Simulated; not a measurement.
# C₃H₉MoNOS₂: single points with varied inputs

Aim: run C₃H₉MoNOS₂ under a spread of inputs, and see what each costs and gives.

Program: an electronic-structure code, Gaussian basis. Level of theory: the settings change from run to run. These are calculated values, not measurements.

## Step 1: The geometry

An earlier PBE0-D4 in a triple-zeta def2 set relaxation fixed the geometry. Mo takes a core potential in def2 sets; no spin-orbit term is included.

SMILES `C[O][Mo](=[S])(=[S])[N](C)C`, 17 atoms, charge 0, spin multiplicity 1.

Atoms are counted from 1 here; the program's logs count them from 0.

Bond lengths: C1–O2 1.405 Å, C1–H9 1.095 Å, C1–H10 1.093 Å, C1–H11 1.095 Å, O2–Mo3 1.857 Å, Mo3–S4 2.112 Å, Mo3–S5 2.112 Å, Mo3–N6 1.913 Å, N6–C7 1.453 Å, N6–C8 1.453 Å, C7–H12 1.088 Å, C7–H13 1.096 Å, C7–H14 1.097 Å, C8–H15 1.088 Å, C8–H16 1.096 Å, C8–H17 1.097 Å. Angles: O2–C1–H9 110.5°, O2–C1–H10 108.4°, O2–C1–H11 110.4°, H9–C1–H10 109.3°, H9–C1–H11 109.0°, H10–C1–H11 109.3°, C1–O2–Mo3 134.2°, O2–Mo3–S4 109.1°, O2–Mo3–S5 108.9°, O2–Mo3–N6 107.4°, S4–Mo3–S5 110.1°, S4–Mo3–N6 110.7°, S5–Mo3–N6 110.7°, Mo3–N6–C7 124.2°, Mo3–N6–C8 123.9°, C7–N6–C8 111.8°, N6–C7–H12 111.0°, N6–C7–H13 109.8° and more.

## Step 2: PBE0-DH/def2-TZVPD

This run has unrestricted orbitals, atoms shaken by 0.15 Å, high accuracy.

Input file in.yaml:

```yaml
crystal:
  periodic: [false, false, false]
  atoms:
    - {symbol: C, position_ang: [-0.805325, -1.879224, -2.588343]}
    - {symbol: O, position_ang: [-0.376575, -1.363050, -1.319782]}
    - {symbol: Mo, position_ang: [-0.730940, 0.503387, -0.461775]}
    - {symbol: S, position_ang: [-2.686629, -0.183751, 0.301825]}
    - {symbol: S, position_ang: [-0.608678, 2.284818, -1.749663]}
    - {symbol: N, position_ang: [0.426002, 0.396101, 1.069418]}
    - {symbol: C, position_ang: [0.220060, 0.210998, 2.565683]}
    - {symbol: C, position_ang: [1.773240, 1.423198, 0.321219]}
    - {symbol: H, position_ang: [-1.977081, -2.341175, -2.367447]}
    - {symbol: H, position_ang: [-0.068822, -2.718338, -2.599659]}
    - {symbol: H, position_ang: [-0.716623, -1.311161, -3.467912]}
    - {symbol: H, position_ang: [-0.771567, -0.480322, 2.392980]}
    - {symbol: H, position_ang: [1.008158, -0.328070, 2.540701]}
    - {symbol: H, position_ang: [-0.029134, 1.086586, 3.091282]}
    - {symbol: H, position_ang: [1.954999, 1.678428, -0.424131]}
    - {symbol: H, position_ang: [2.438255, 0.633564, 1.031844]}
    - {symbol: H, position_ang: [1.726142, 2.460348, 1.673645]}
basis:
  gaussian: {orbitals: def2-TZVPD}
magnetization: {spin_polarized: true, initial_magnetization: 0}
hamiltonian: {xc: {name: PBE0-DH}}
accuracy: high
output: {forces: true}
```

On the command line:

```console
dft run in.yaml --threads 4 --pin off --events-out ev --progress --plain --max-ram 41984MiB --backend cuda --devices 0, --max-vram 37GiB
```

Log:

```text
Functional definition: PBE0-DH
  name "PBE0-DH"
  cite "Brémond & Adamo, J. Chem. Phys. 135, 024106 (2011) doi:10.1063/1.3604569"
  cite "Perdew, Burke & Ernzerhof, Phys. Rev. Lett. 77, 3865 (1996) doi:10.1103/PhysRevLett.77.3865"
  parameter a = 1/2
  parameter c = 1/8
  exchange = (1 - a)*pbe_x + a*exact_x
  correlation = (1 - c)*pbe_c + c*(mp2_os + mp2_ss)
6861 factors; integrals over basis functions are off by at most 1.8e-7 eV
mean field evaluation 1: about -30279.6931 eV, gradient 5.1e1 eV
mean field evaluation 2: about -30279.9115 eV, gradient 5.1e1 eV
mean field evaluation 4: about -30289.3240 eV, gradient 1.9e1 eV
mean field evaluation 8: about -30291.1835 eV, gradient 7.0e-1 eV
mean field evaluation 16: about -30291.1947 eV, gradient 1.8e-2 eV
mean field evaluation 32: about -30291.1947 eV, gradient 3.7e-6 eV
mean field evaluation 64: about -30289.9926 eV, gradient 5.6e0 eV
mean field -30291.19467149 eV, -1113.1808720681 hartree, gradient 1.6e-8 eV, S^2 0.000000; 6 other end points of the search recorded, 0 dependent functions left out
15 core orbitals not correlated: weight in the atoms' cores, before any rotation towards them, 1.000 or more for the frozen orbitals, at most 0.000 for the correlated occupied ones
reference -30291.19467555 eV, -1113.1808722172 hartree; 29, 29 occupied and 357, 357 virtual orbitals, 6861 factors
second order -68.55228631 eV of doubles, -0.00000000 eV of singles
the calculation of the forces begins
Total energy: -30299.76371134 eV, -1113.4957784741 hartree
Atom 0 at    -0.805325    -1.879224    -2.588343 Å, force    -1.710728    -3.359062     4.151552 eV/Å
Atom 1 at    -0.376575    -1.363050    -1.319782 Å, force    -0.225107     3.902239    -0.281433 eV/Å
Atom 2 at    -0.730940     0.503387    -0.461775 Å, force    -0.832612    -4.179842    -0.039429 eV/Å
Atom 3 at    -2.686629    -0.183751     0.301825 Å, force     1.698393     1.609882    -0.740839 eV/Å
Atom 4 at    -0.608678     2.284818    -1.749663 Å, force    -0.322698    -1.372149     1.083647 eV/Å
Atom 5 at     0.426002     0.396101     1.069418 Å, force    -1.691304     3.348461    -4.297683 eV/Å
Atom 6 at     0.220060     0.210998     2.565683 Å, force    -6.806262     0.525356    -5.281081 eV/Å
Atom 7 at     1.773240     1.423198     0.321219 Å, force    -4.538788    -9.621743    32.453792 eV/Å
Atom 8 at    -1.977081    -2.341175    -2.367447 Å, force     3.288595     1.366563    -1.162055 eV/Å
Atom 9 at    -0.068822    -2.718338    -2.599659 Å, force    -1.042453     0.097341    -0.929957 eV/Å
Atom 10 at    -0.716623    -1.311161    -3.467912 Å, force    -0.121558     1.256731    -0.803829 eV/Å
Atom 11 at    -0.771567    -0.480322     2.392980 Å, force     2.502900     1.579158     1.173085 eV/Å
Atom 12 at     1.008158    -0.328070     2.540701 Å, force     5.604923    -3.887109     2.918306 eV/Å
Atom 13 at    -0.029134     1.086586     3.091282 Å, force     0.434299     0.985550     0.873829 eV/Å
Atom 14 at     1.954999     1.678428    -0.424131 Å, force     4.321311     7.151923   -21.634333 eV/Å
Atom 15 at     2.438255     0.633564     1.031844 Å, force    -0.721777     2.654878    -3.290334 eV/Å
Atom 16 at     1.726142     2.460348     1.673645 Å, force     0.162868    -2.058180    -4.193237 eV/Å
Dipole moment:     0.711461    -0.117984     0.613759 e Å
```

Wall time 43 s (1 × H100 (card shared with other runs) with 4 threads of AMD EPYC 7R13, shared host); peak host memory 8 GiB.

Largest force 34.153 eV/Å, dipole 4.55 D, ⟨S²⟩ 0.000.

## Step 3: SPW92/cc-pVTZ-DK

This run has the search for lower states set to full.

Input file in.yaml:

```yaml
crystal:
  periodic: [false, false, false]
  atoms:
    - {symbol: C, position_ang: [-0.860035, -1.884671, -2.498091]}
    - {symbol: O, position_ang: [-0.359733, -1.198129, -1.378671]}
    - {symbol: Mo, position_ang: [-0.828092, 0.374000, -0.508277]}
    - {symbol: S, position_ang: [-2.806578, 0.201140, 0.210260]}
    - {symbol: S, position_ang: [-0.688617, 1.979314, -1.873869]}
    - {symbol: N, position_ang: [0.398046, 0.611752, 0.940892]}
    - {symbol: C, position_ang: [0.167206, 0.133186, 2.293621]}
    - {symbol: C, position_ang: [1.646747, 1.347917, 0.834770]}
    - {symbol: H, position_ang: [-1.901612, -2.178747, -2.332461]}
    - {symbol: H, position_ang: [-0.253091, -2.779933, -2.653918]}
    - {symbol: H, position_ang: [-0.806660, -1.252005, -3.390161]}
    - {symbol: H, position_ang: [-0.770412, -0.414296, 2.357995]}
    - {symbol: H, position_ang: [0.984891, -0.530860, 2.598138]}
    - {symbol: H, position_ang: [0.131733, 0.977151, 2.993510]}
    - {symbol: H, position_ang: [1.805950, 1.700134, -0.181995]}
    - {symbol: H, position_ang: [2.485319, 0.701156, 1.118959]}
    - {symbol: H, position_ang: [1.635735, 2.212691, 1.509600]}
basis:
  gaussian: {orbitals: cc-pVTZ-DK}
hamiltonian: {xc: {name: SPW92}}
scf: {lower_state_search: full}
```

Same command.

Log:

```text
Functional definition: SPW92
  name "SPW92"
  cite "Dirac, Proc. Camb. Phil. Soc. 26, 376 (1930) doi:10.1017/S0305004100016108"
  cite "Slater, Phys. Rev. 81, 385 (1951) doi:10.1103/PhysRev.81.385"
  cite "Perdew & Wang, Phys. Rev. B 45, 13244 (1992) doi:10.1103/PhysRevB.45.13244"
  exchange = slater_x
  correlation = pw_c
2520 factors; their error is unknown
mean field evaluation 1: about -138414.6165 eV, gradient 1.0e2 eV
mean field evaluation 2: about -138189.5108 eV, gradient 2.9e2 eV
mean field evaluation 4: about -138437.2106 eV, gradient 3.2e1 eV
mean field evaluation 8: about -138438.9678 eV, gradient 1.7e0 eV
mean field evaluation 16: about -138438.8896 eV, gradient 5.5e-2 eV
mean field evaluation 32: about -137955.4979 eV, gradient 3.9e2 eV
mean field evaluation 64: about -138438.9554 eV, gradient 2.4e0 eV
mean field evaluation 96: about -138438.9702 eV, gradient 3.9e-2 eV
mean field -138438.88961676 eV, -5087.5353561662 hartree, gradient 3.0e-5 eV, S^2 0.000000; 3 other end points of the search recorded, 0 dependent functions left out
reference -138438.88968572 eV, -5087.5353587006 hartree; 58, 58 occupied and 363, 363 virtual orbitals, 2520 factors
Total energy: -138438.88968572 eV, -5087.5353587006 hartree
Relativity: scalar
```

It took 6.5 s on 1 × H100 (card shared with other runs) with 4 threads of AMD EPYC 7R13, shared host; peak host memory 0.96 GiB.

## Step 4: CAM-B3LYP/def2-SVPD

Options: charge +1, multiplicity 2, restricted open-shell orbitals.

in.yaml: that of step 3 with these lines changed.

```diff
@@ -21,4 +21,5 @@
 basis:
-  gaussian: {orbitals: cc-pVTZ-DK}
-hamiltonian: {xc: {name: SPW92}}
-scf: {lower_state_search: full}
+  gaussian: {orbitals: def2-SVPD}
+total_charge: 1
+magnetization: {spin_polarized: false, initial_magnetization: 1}
+hamiltonian: {xc: {name: CAM-B3LYP}}
```

On the command line:

```console
dft run in.yaml --threads 4 --pin off --events-out ev --progress --plain --max-ram 41984MiB --backend cpu
```

Log:

```text
Functional definition: CAM-B3LYP
  name "CAM-B3LYP"
  cite "Yanai, Tew & Handy, Chem. Phys. Lett. 393, 51 (2004) doi:10.1016/j.cplett.2004.06.011"
  cite "Iikura, Tsuneda, Yanai & Hirao, J. Chem. Phys. 115, 3540 (2001) doi:10.1063/1.1383587"
  cite "Becke, Phys. Rev. A 38, 3098 (1988) doi:10.1103/PhysRevA.38.3098"
  cite "Lee, Yang & Parr, Phys. Rev. B 37, 785 (1988) doi:10.1103/PhysRevB.37.785"
  cite "Vosko, Wilk & Nusair, Can. J. Phys. 58, 1200 (1980) doi:10.1139/p80-159"
  parameter alpha = 0.19
  parameter beta = 0.46
  parameter omega = 0.33/bohr
  parameter ac = 0.81
  # Exact exchange under (alpha + beta erf(omega r))/r, Becke's under what is left of 1/r.
  exchange = (1 - alpha - beta)*b88_x + beta*b88_x_sr(omega) + alpha*exact_x + beta*exact_x_lr(omega)
  correlation = (1 - ac)*vwn5_c + ac*lyp_c
2314 factors; their error is unknown
856 factors; integrals over basis functions are off by at most 2.1e-5 eV
mean field evaluation 1: about -30284.9703 eV, gradient 8.4e1 eV
mean field evaluation 2: about -30196.7115 eV, gradient 2.1e2 eV
mean field evaluation 4: about -30298.8939 eV, gradient 2.6e1 eV
mean field evaluation 8: about -30300.4740 eV, gradient 4.4e-1 eV
mean field evaluation 16: about -30300.5717 eV, gradient 1.9e-2 eV
mean field evaluation 32: about -30300.5717 eV, gradient 2.2e-4 eV
mean field evaluation 64: about -30299.8728 eV, gradient 7.1e0 eV
mean field -30300.57174315 eV, -1113.5254730957 hartree, gradient 8.8e-6 eV, S^2 0.750000; 8 other end points of the search recorded, 0 dependent functions left out
reference -30300.57191960 eV, -1113.5254795801 hartree; 44, 43 occupied and 219, 220 virtual orbitals, 2314 factors
Total energy: -30300.57191960 eV, -1113.5254795801 hartree
```

Wall time 78 s (4 threads of AMD EPYC 7R13, shared host); peak memory 2.9 GiB.

## Step 5: PBE0-DH/def2-mTZVPP

Set apart from the defaults: finite nuclei, the search for lower states set to light.

in.yaml: that of step 4 with these lines changed.

```diff
@@ -21,5 +21,4 @@
 basis:
-  gaussian: {orbitals: def2-SVPD}
-total_charge: 1
-magnetization: {spin_polarized: false, initial_magnetization: 1}
-hamiltonian: {xc: {name: CAM-B3LYP}}
+  gaussian: {orbitals: def2-mTZVPP, nuclear_model: gaussian}
+hamiltonian: {xc: {name: PBE0-DH}}
+scf: {lower_state_search: light}
```

Same command.

Log:

```text
Functional definition: PBE0-DH
  name "PBE0-DH"
  cite "Brémond & Adamo, J. Chem. Phys. 135, 024106 (2011) doi:10.1063/1.3604569"
  cite "Perdew, Burke & Ernzerhof, Phys. Rev. Lett. 77, 3865 (1996) doi:10.1103/PhysRevLett.77.3865"
  parameter a = 1/2
  parameter c = 1/8
  exchange = (1 - a)*pbe_x + a*exact_x
  correlation = (1 - c)*pbe_c + c*(mp2_os + mp2_ss)
2255 factors; integrals over basis functions are off by at most 1.1e-3 eV
mean field evaluation 1: about -30293.6455 eV, gradient 6.5e1 eV
mean field evaluation 2: about -30293.6984 eV, gradient 6.5e1 eV
mean field evaluation 4: about -30299.8345 eV, gradient 3.0e1 eV
mean field evaluation 8: about -30301.8007 eV, gradient 6.8e-1 eV
mean field evaluation 16: about -30301.8044 eV, gradient 1.6e-3 eV
mean field -30301.80441313 eV, -1113.5707728817 hartree, gradient 5.8e-6 eV, S^2 0.000000; 0 other end points of the search recorded, 0 dependent functions left out
15 core orbitals not correlated: weight in the atoms' cores, before any rotation towards them, 1.000 or more for the frozen orbitals, at most 0.000 for the correlated occupied ones
reference -30301.80444318 eV, -1113.5707739861 hartree; 29, 29 occupied and 193, 193 virtual orbitals, 2255 factors
second order -55.98476567 eV of doubles, -0.00000000 eV of singles
Total energy: -30308.80253889 eV, -1113.8279492600 hartree
```

Run time: 10 s. Hardware: 4 threads of AMD EPYC 7R13, shared host; peak memory 0.91 GiB.

## Step 6: r2SCAN/ANO-RCC-VTZP

Set apart from the defaults: charge -1, multiplicity 2, D4 dispersion, high accuracy.

in.yaml: that of step 5 with these lines changed.

```diff
@@ -21,4 +21,7 @@
 basis:
-  gaussian: {orbitals: def2-mTZVPP, nuclear_model: gaussian}
-hamiltonian: {xc: {name: PBE0-DH}}
-scf: {lower_state_search: light}
+  gaussian: {orbitals: ANO-RCC-VTZP}
+total_charge: -1
+magnetization: {spin_polarized: true, initial_magnetization: 1}
+hamiltonian: {xc: {name: r2SCAN}, dispersion: d4}
+accuracy: high
+output: {forces: true}
```

On the command line:

```console
dft run in.yaml --threads 4 --pin off --events-out ev --progress --plain --max-ram 41984MiB --backend cuda --devices 0, --max-vram 37GiB
```

Log:

```text
Functional definition: r2SCAN
  name "r2SCAN"
  cite "Furness, Kaplan, Ning, Perdew & Sun, J. Phys. Chem. Lett. 11, 8208 (2020) doi:10.1021/acs.jpclett.0c02405"
  cite "Furness, Kaplan, Ning, Perdew & Sun, J. Phys. Chem. Lett. 11, 9248 (2020) doi:10.1021/acs.jpclett.0c03077"
  parent r2scan
  parameter k0 = 0.174
  parameter k1 = 0.065
  parameter a1 = 4.9479
  exchange = r2scan_x(k0 = k0, k1 = k1, a1 = a1)
  correlation = r2scan_c
7938 factors; integrals over basis functions are off by at most 4.6e-9 eV
mean field evaluation 1: about -138684.4324 eV, gradient 5.0e1 eV
mean field evaluation 2: about -138640.5369 eV, gradient 1.2e2 eV
mean field evaluation 4: about -138689.9644 eV, gradient 3.7e1 eV
mean field evaluation 8: about -138695.5410 eV, gradient 1.5e0 eV
mean field evaluation 16: about -138695.5470 eV, gradient 5.8e-3 eV
mean field evaluation 32: about -138695.5470 eV, gradient 2.1e-6 eV
mean field evaluation 64: about -138695.3001 eV, gradient 2.8e-1 eV
mean field -138695.54698520 eV, -5096.9673404879 hartree, gradient 9.8e-8 eV, S^2 0.756636; 5 other end points of the search recorded, 0 dependent functions left out
the calculation of the forces begins
reference -138695.54700947 eV, -5096.9673413796 hartree; 59, 58 occupied and 353, 354 virtual orbitals, 7938 factors
Total energy: -138695.70957418 eV, -5096.9733155225 hartree
Relativity: scalar
Atom 0 at    -0.860035    -1.884671    -2.498091 Å, force     0.116359     0.317099     0.377186 eV/Å
Atom 1 at    -0.359733    -1.198129    -1.378671 Å, force     0.535193    -1.559843    -0.755718 eV/Å
Atom 2 at    -0.828092     0.374000    -0.508277 Å, force     0.735179    -0.554003     0.269674 eV/Å
Atom 3 at    -2.806578     0.201140     0.210260 Å, force    -2.138324    -0.065636     0.882468 eV/Å
Atom 4 at    -0.688617     1.979314    -1.873869 Å, force     0.149803     1.868868    -1.355716 eV/Å
Atom 5 at     0.398046     0.611752     0.940892 Å, force     0.423263     0.097518     0.491084 eV/Å
Atom 6 at     0.167206     0.133186     2.293621 Å, force     0.101484     0.079729    -0.197728 eV/Å
Atom 7 at     1.646747     1.347917     0.834770 Å, force    -0.163410    -0.154013     0.074245 eV/Å
Atom 8 at    -1.901612    -2.178747    -2.332461 Å, force    -0.067633    -0.032001    -0.039480 eV/Å
Atom 9 at    -0.253091    -2.779933    -2.653918 Å, force     0.030469    -0.130105    -0.081310 eV/Å
Atom 10 at    -0.806660    -1.252005    -3.390161 Å, force    -0.027128     0.001370    -0.081987 eV/Å
Atom 11 at    -0.770412    -0.414296     2.357995 Å, force    -0.017616     0.051360    -0.066845 eV/Å
Atom 12 at     0.984891    -0.530860     2.598138 Å, force     0.112983    -0.080927     0.151511 eV/Å
Atom 13 at     0.131733     0.977151     2.993510 Å, force     0.006488     0.054300     0.171901 eV/Å
Atom 14 at     1.805950     1.700134    -0.181995 Å, force    -0.085837    -0.005223     0.002012 eV/Å
Atom 15 at     2.485319     0.701156     1.118959 Å, force     0.193961    -0.015838     0.075346 eV/Å
Atom 16 at     1.635735     2.212691     1.509600 Å, force     0.094764     0.127343     0.083358 eV/Å
Dipole moment:     0.889186    -0.621341     0.368899 e Å
```

Wall time 1.7 min (1 × H100 (card shared with other runs) with 4 threads of AMD EPYC 7R13, shared host); peak host memory 3.1 GiB.

Largest force 2.314 eV/Å, ⟨S²⟩ 0.757.

## Step 7: CCSD(T)/cc-pVTZ-DK

This run has finite nuclei, relativity set to scalar, correlated electrons set to all, 4 DIIS vectors.

in.yaml: that of step 6 with these lines changed.

```diff
@@ -21,7 +21,4 @@
 basis:
-  gaussian: {orbitals: ANO-RCC-VTZP}
-total_charge: -1
-magnetization: {spin_polarized: true, initial_magnetization: 1}
-hamiltonian: {xc: {name: r2SCAN}, dispersion: d4}
-accuracy: high
-output: {forces: true}
+  gaussian: {orbitals: cc-pVTZ-DK, nuclear_model: gaussian}
+hamiltonian: {xc: {name: HF}, pseudopotentials: {relativity: scalar}}
+correlation: {method: ccsd_t, electrons: all, diis_vectors: 4}
```

Same command.

Log:

```text
Functional definition: HF
  name "HF"
  cite "Fock, Z. Phys. 61, 126 (1930) doi:10.1007/BF01340294"
  parent pbe
  exchange = exact_x
  correlation = 0
2537 factors; integrals over basis functions are off by at most 1.1e-3 eV
mean field evaluation 1: about -138545.5398 eV, gradient 5.9e1 eV
mean field evaluation 2: about -138545.7879 eV, gradient 5.9e1 eV
mean field evaluation 4: about -138552.5315 eV, gradient 1.4e1 eV
mean field evaluation 8: about -138552.9790 eV, gradient 1.4e0 eV
mean field evaluation 16: about -138552.9880 eV, gradient 2.8e-6 eV
mean field evaluation 32: about -138552.1578 eV, gradient 7.0e0 eV
mean field evaluation 64: about -138546.8368 eV, gradient 5.3e0 eV
mean field evaluation 96: about -138544.9385 eV, gradient 4.5e0 eV
mean field -138552.98802702 eV, -5091.7283954045 hartree, gradient 2.8e-6 eV, S^2 0.000000; 2 other end points of the search recorded, 0 dependent functions left out; unrestricted orbitals would lower it
mean field evaluation 128: about -138552.9309 eV, gradient 3.0e0 eV
reference -138552.98802702 eV, -5091.7283954045 hartree; 58, 58 occupied and 363, 363 virtual orbitals, 2537 factors
second order -59.91018978 eV of doubles, -0.00000000 eV of singles
cycle   1  -54.62473605 eV  change     5.3e0 eV  update   4.2e-1
cycle   2  -57.58521429 eV  change    -3.0e0 eV  update   3.7e-1
cycle   3  -58.30422296 eV  change   -7.2e-1 eV  update   6.6e-2
cycle   4  -58.40064564 eV  change   -9.6e-2 eV  update   3.6e-2
cycle   5  -58.36603726 eV  change    3.5e-2 eV  update   1.1e-2
cycle   6  -58.38100452 eV  change   -1.5e-2 eV  update   5.8e-3
cycle   7  -58.36561769 eV  change    1.5e-2 eV  update   3.2e-3
cycle   8  -58.35365554 eV  change    1.2e-2 eV  update   1.6e-3
cycle   9  -58.36164713 eV  change   -8.0e-3 eV  update   7.9e-4
cycle  10  -58.35878875 eV  change    2.9e-3 eV  update   6.3e-4
cycle  11  -58.35958702 eV  change   -8.0e-4 eV  update   3.6e-4
cycle  12  -58.36059279 eV  change   -1.0e-3 eV  update   1.9e-4
cycle  13  -58.36019946 eV  change    3.9e-4 eV  update   1.5e-4
cycle  14  -58.36002868 eV  change    1.7e-4 eV  update   9.1e-5
cycle  15  -58.36017543 eV  change   -1.5e-4 eV  update   4.5e-5
cycle  16  -58.36010961 eV  change    6.6e-5 eV  update   3.6e-5
perturbative correction -3.38472186 eV, -0.1243862340 hartree
Total energy: -138614.73285849 eV, -5093.9974761089 hartree
Relativity: scalar
```

Run time: 3.4 min. Hardware: 1 × H100 (card shared with other runs) with 4 threads of AMD EPYC 7R13, shared host; peak host memory 7.2 GiB.

T1 0.016.

(Continued in part 2 of 2.)
